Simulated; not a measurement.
# TiCo3: symmetry broken, then relaxed and further scans, part 4 of 4

Aim: for TiCo3, relax the cell and disturb the structure and relax it again.

DFT PBEsol, scalar-relativistic, plane waves, PAW. Earlier steps stand in the parts before.

### 5 Breaking the symmetry

Atom 5 moved 0.15 Å. Displacements in the unstrained cell, with the mean shift removed:

```csv
atom,ux (Å),uy (Å),uz (Å)
Ti1,-0.004,0.011,0.014
Ti2,-0.004,0.011,0.014
Co3,-0.004,0.011,0.014
Co4,-0.004,0.011,0.014
Co5,0.029,-0.080,-0.100
Co6,-0.004,0.011,0.014
Co7,-0.004,0.011,0.014
Co8,-0.004,0.011,0.014
```

### 6 Single point of the disturbed structure

The input, input.yaml:

```yaml
crystal:
  lattice:
    - [5.0435242441, 0.0, 0.0]
    - [-2.5217621221, 4.36782012, 0.0]
    - [0.0, 0.0, 4.0805572029]
  atoms:
    - { symbol: Ti, position: [0.33381261, 0.6692857568, 0.2534930123], spin: -0.27 }
    - { symbol: Ti, position: [0.6671459434, 0.3359524234, 0.7534930123], spin: -0.27 }
    - { symbol: Co, position: [0.8384224169, 0.1646759499, 0.2534930123], spin: 1.15 }
    - { symbol: Co, position: [0.8384224169, 0.6785053705, 0.2534930123], spin: 1.15 }
    - { symbol: Co, position: [0.3207587828, 0.1437232291, 0.2255489136], spin: 1.15 }
    - { symbol: Co, position: [0.1625361365, 0.8405622303, 0.7534930123], spin: 1.15 }
    - { symbol: Co, position: [0.1625361365, 0.3267328097, 0.7534930123], spin: 1.15 }
    - { symbol: Co, position: [0.6763655571, 0.8405622303, 0.7534930123], spin: 1.15 }
basis:
  ecutwfc: 420
kpoints:
  mp_grid: { grid: [12, 12, 8] }
hamiltonian:
  xc: pbesol
scf:
  occupations: { method: gaussian, width: 0.15 }
output:
  forces: true
  stress: true
  eigenvalues: true
  populations: true
magnetization:
  spin_polarized: true
```

Started as:

```sh
dft run input.yaml --threads 2 --pin off --max-ram 5120MiB --backend cpu --events-out ev --progress --plain --runs-dir out
```

The log of the run:

```text
Warning: RAYON_NUM_THREADS=2 ignored (pool sized by the plan → 2); use --threads N
Engine: dft, x86_64-unknown-linux-gnu
Pseudopotentials: kind: paw
Pseudopotential: Ti, paw, valence charge 12, recommended cutoff 420 eV (normal), Ti.paw
Pseudopotential: Co, paw, valence charge 17, recommended cutoff 420 eV (normal), Co.paw
Functional definition: PBEsol
  exchange = pbesol_x
  correlation = pbesol_c
Crystal: 8 atoms, lattice volume = 89.891 Å³
Basis set: ecut = 420 eV, 1735 PW (Γ), exchange–correlation on 72×72×60 points (8 copies of the dense FFT grid, shifted against one another)
Bands: 81, of which v1, the nominal top of the filled ones, is band 63 counted from 1 (62 counted from 0)
Symmetry: 1 space group operations
Space group: P1 (ITA 1), of the structure as read, at distance tolerance 4.5e-5 Å
Magnetic group: BNS 1.1 (UNI 1), of the structure as read, at distance tolerance 4.5e-5 Å
k-points: 580 of 1152 (time reversal used)
Non-local potential: Ti, projectors of the file, l = 0: 3, l = 1: 2, l = 2: 3, l = 3: 1
Non-local potential: Co, projectors of the file, l = 0: 3, l = 1: 2, l = 2: 3, l = 3: 1
PAW form: soft (Blöchl's): semilocal exchange-correlation on the pseudo side does not see the compensation charge
PAW frozen core: Ti, regenerated for the run's functional, and the local potential with it (the file was generated under x = pbe(κ = 0.804, μ = 0.2195149727645171), c = pbe(β = 0.06672455060314922))
PAW frozen core: Co, regenerated for the run's functional, and the local potential with it (the file was generated under x = pbe(κ = 0.804, μ = 0.2195149727645171), c = pbe(β = 0.06672455060314922))
PAW one-centre angular grid: Ti, 590 points (default); XC on 64 Gauss nodes
PAW one-centre angular grid: Co, 590 points (default); XC on 64 Gauss nodes
Initial density: superposition of atomic densities (chi_scale 0.1, normalization cell)
Starting moments: Σ|m| = 7.44 μB on 8 of 8 sites
Initial wavefunctions: pseudopotential atomic-orbital guess
Functional: x = pbesol(κ = 0.804, μ = 0.12345679012345678), c = pbesol(β = 0.046)
iter 1 solved again at ethr=9.85e-3 eV; its pass at ethr=1.00e-1 eV (dr2=1.24e1 eV) is discarded
SCF iter   1: F=—  HF=-35507.592054 eV  |F-HF|=—  |Δ(HF+E_count)|=         —  Δρ=1.29e-1 (↑1.29e-1 ↓4.02e-2)  dr2=1.19e1  dr2_m=2.81e0  M=3.045 μB ∫|m|=3.930 μB  β_m=0.30  ethr=9.85e-3  ⟨swp⟩=2.0  Hψ=450759  notcnv=0
Mixer restart at iter 1: flushing history
preconditioner: auto → Kerker (q_TF=auto, 2.886 Å⁻¹)  [metal: Δε(μ)=0.000 eV  Ē_g=10.552 eV  σ=0.150 eV  W_gap=0.00  n_scr=32 (ndim 8)  ℏωp=33.7 eV  f_vac=0.000  D(μ)=10.40/eV (n_scr^D=136)]
spin=Collinear: Kerker preconditioning applied to the charge; magnetization (m = ρ↑ − ρ↓) channel mixes plain (no charge-response kernel on spin).
SCF iter   2: F=—  HF=-35502.721159 eV  |F-HF|=—  |Δ(HF+E_count)|=    4.87e0  Δρ=2.77e-2 (↑2.07e-2 ↓2.77e-2)  dr2=1.91e0  dr2_m=4.38e-2  M=4.898 μB ∫|m|=6.020 μB  β_m=0.32  ethr=9.45e-3  ⟨swp⟩=3.0  Hψ=194036  notcnv=0
SCF iter   3: F=—  HF=-35504.166243 eV  |F-HF|=—  |Δ(HF+E_count)|=    1.45e0  Δρ=2.84e-2 (↑2.84e-2 ↓1.69e-2)  dr2=1.03e0  dr2_m=2.48e-1  M=5.428 μB ∫|m|=6.681 μB  β_m=0.64  ethr=1.52e-3  ⟨swp⟩=3.4  Hψ=225924  notcnv=0  defer=116
SCF iter   4: F=—  HF=-35507.075904 eV  |F-HF|=—  |Δ(HF+E_count)|=    2.91e0  Δρ=2.46e-2 (↑2.46e-2 ↓8.26e-3)  dr2=8.44e-1  dr2_m=6.91e-2  M=5.422 μB ∫|m|=6.801 μB  β_m=0.81  ethr=8.14e-4  ⟨swp⟩=4.4  Hψ=245298  notcnv=0  defer=186
Error: SIGTERM received: cancelled by the caller after 4 completed SCF iterations
```

It took 2.6 min on 2 threads of Intel Xeon 6975P-C (Granite Rapids), shared host.

The run hit its time limit, so its numbers aren't used.

### 7 Breaking the symmetry

All atoms moved at random, sigma 0.05 Å a component. Displacements in the unstrained cell, with the mean shift removed:

```
atom  ux (Å)  uy (Å)  uz (Å)
 Ti1   0.096  -0.010  -0.010
 Ti2   0.005   0.021  -0.033
 Co3  -0.006  -0.002  -0.003
 Co4  -0.089  -0.048   0.006
 Co5  -0.050   0.021  -0.045
 Co6   0.024   0.000   0.048
 Co7   0.012  -0.018   0.051
 Co8   0.008   0.035  -0.015
```

### 8 Single point of the disturbed structure

The input, input.yaml:

```yaml
crystal:
  lattice:
    - [5.0435242441, 0.0, 0.0]
    - [-2.5217621221, 4.36782012, 0.0]
    - [0.0, 0.0, 4.0805572029]
  atoms:
    - { symbol: Ti, position: [0.3511637201, 0.6644055326, 0.2474553155], spin: -0.27 }
    - { symbol: Ti, position: [0.6700173678, 0.3381698339, 0.741988335], spin: -0.27 }
    - { symbol: Co, position: [0.8365398608, 0.1615948018, 0.2493684141], spin: 1.15 }
    - { symbol: Co, position: [0.8148214294, 0.6649081449, 0.2515348633], spin: 1.15 }
    - { symbol: Co, position: [0.3166162699, 0.1669493211, 0.2390531187], spin: 1.15 }
    - { symbol: Co, position: [0.166848628, 0.837947133, 0.7618200095], spin: 1.15 }
    - { symbol: Co, position: [0.1623911369, 0.3199588196, 0.7625475532], spin: 1.15 }
    - { symbol: Co, position: [0.6816015871, 0.8460664132, 0.7462323907], spin: 1.15 }
basis:
  ecutwfc: 420
kpoints:
  mp_grid: { grid: [12, 12, 8] }
hamiltonian:
  xc: pbesol
scf:
  occupations: { method: gaussian, width: 0.15 }
output:
  forces: true
  stress: true
  eigenvalues: true
  populations: true
magnetization:
  spin_polarized: true
```

Started as:

```sh
dft run input.yaml --threads 2 --pin off --max-ram 5120MiB --backend cpu --events-out ev --progress --plain --runs-dir out
```

The log of the run:

```text
Warning: RAYON_NUM_THREADS=2 ignored (pool sized by the plan → 2); use --threads N
[... 7 set-up lines as earlier in the session ...]
Crystal: 8 atoms, lattice volume = 89.891 Å³
Basis set: ecut = 420 eV, 1735 PW (Γ), exchange–correlation on 72×72×60 points (8 copies of the dense FFT grid, shifted against one another)
Bands: 81, of which v1, the nominal top of the filled ones, is band 63 counted from 1 (62 counted from 0)
[... 2 set-up lines as earlier in the session ...]
Magnetic group: BNS 1.1 (UNI 1), of the structure as read, at distance tolerance 4.5e-5 Å
k-points: 580 of 1152 (time reversal used)
[... 8 set-up lines as earlier in the session ...]
Starting moments: Σ|m| = 7.44 μB on 8 of 8 sites
[... 2 set-up lines as earlier in the session ...]
iter 1 solved again at ethr=9.80e-3 eV; its pass at ethr=1.00e-1 eV (dr2=1.23e1 eV) is discarded
SCF iter   1: F=—  HF=-35507.339066 eV  |F-HF|=—  |Δ(HF+E_count)|=         —  Δρ=1.26e-1 (↑1.26e-1 ↓4.16e-2)  dr2=1.19e1  dr2_m=2.62e0  M=3.159 μB ∫|m|=4.047 μB  β_m=0.30  ethr=9.80e-3  ⟨swp⟩=2.0  Hψ=450780  notcnv=0
Mixer restart at iter 1: flushing history
preconditioner: auto → Kerker (q_TF=auto, 2.886 Å⁻¹)  [metal: Δε(μ)=0.001 eV  Ē_g=10.565 eV  σ=0.150 eV  W_gap=0.00  n_scr=32 (ndim 8)  ℏωp=33.7 eV  f_vac=0.000  D(μ)=10.62/eV (n_scr^D=150)]
spin=Collinear: Kerker preconditioning applied to the charge; magnetization (m = ρ↑ − ρ↓) channel mixes plain (no charge-response kernel on spin).
SCF iter   2: F=—  HF=-35502.588294 eV  |F-HF|=—  |Δ(HF+E_count)|=    4.75e0  Δρ=2.96e-2 (↑2.15e-2 ↓2.96e-2)  dr2=1.99e0  dr2_m=9.21e-2  M=4.971 μB ∫|m|=6.063 μB  β_m=0.33  ethr=9.41e-3  ⟨swp⟩=3.0  Hψ=193359  notcnv=0
SCF iter   3: F=—  HF=-35504.075789 eV  |F-HF|=—  |Δ(HF+E_count)|=    1.49e0  Δρ=2.81e-2 (↑2.81e-2 ↓1.76e-2)  dr2=1.08e0  dr2_m=2.45e-1  M=5.457 μB ∫|m|=6.681 μB  β_m=0.63  ethr=1.58e-3  ⟨swp⟩=3.4  Hψ=225567  notcnv=0  defer=136
```

It took 2.4 min on 2 threads of Intel Xeon 6975P-C (Granite Rapids), shared host.

The run hit its time limit, so its numbers aren't used.

### 9 Summary of results

The summary covers parts 1 to 4. Changes of volume or cell count from the first structure of part 1.

| quantity | value |
| --- | --- |
| relaxed cell | a = 5.044 Å, b = 5.044 Å, c = 4.081 Å, α = 90.00°, β = 90.00°, γ = 120.00° |
| space group (0.01 Å) | P6_3/mmc (No. 194) |
| volume | 11.24 Å³/atom |
| formation energy (elements from runs with the same settings, not shown) | -0.25 eV/atom |
| total moment | 5.48 μB/cell |
| atom 5 moved 0.15 A | timeout |
| all atoms moved at random, sigma 0.05 A a component | timeout |

**Reading.** The cell shrank by 3.6 % in volume on relaxing. The shape changed too: the edges of the input's cell moved by +0.1, +0.1, -3.7 %. Symmetry broken, then relaxed, step 5: this part did not finish, so it gives no result. Test of stability by relaxation, step 7: this part did not finish, so it gives no result.
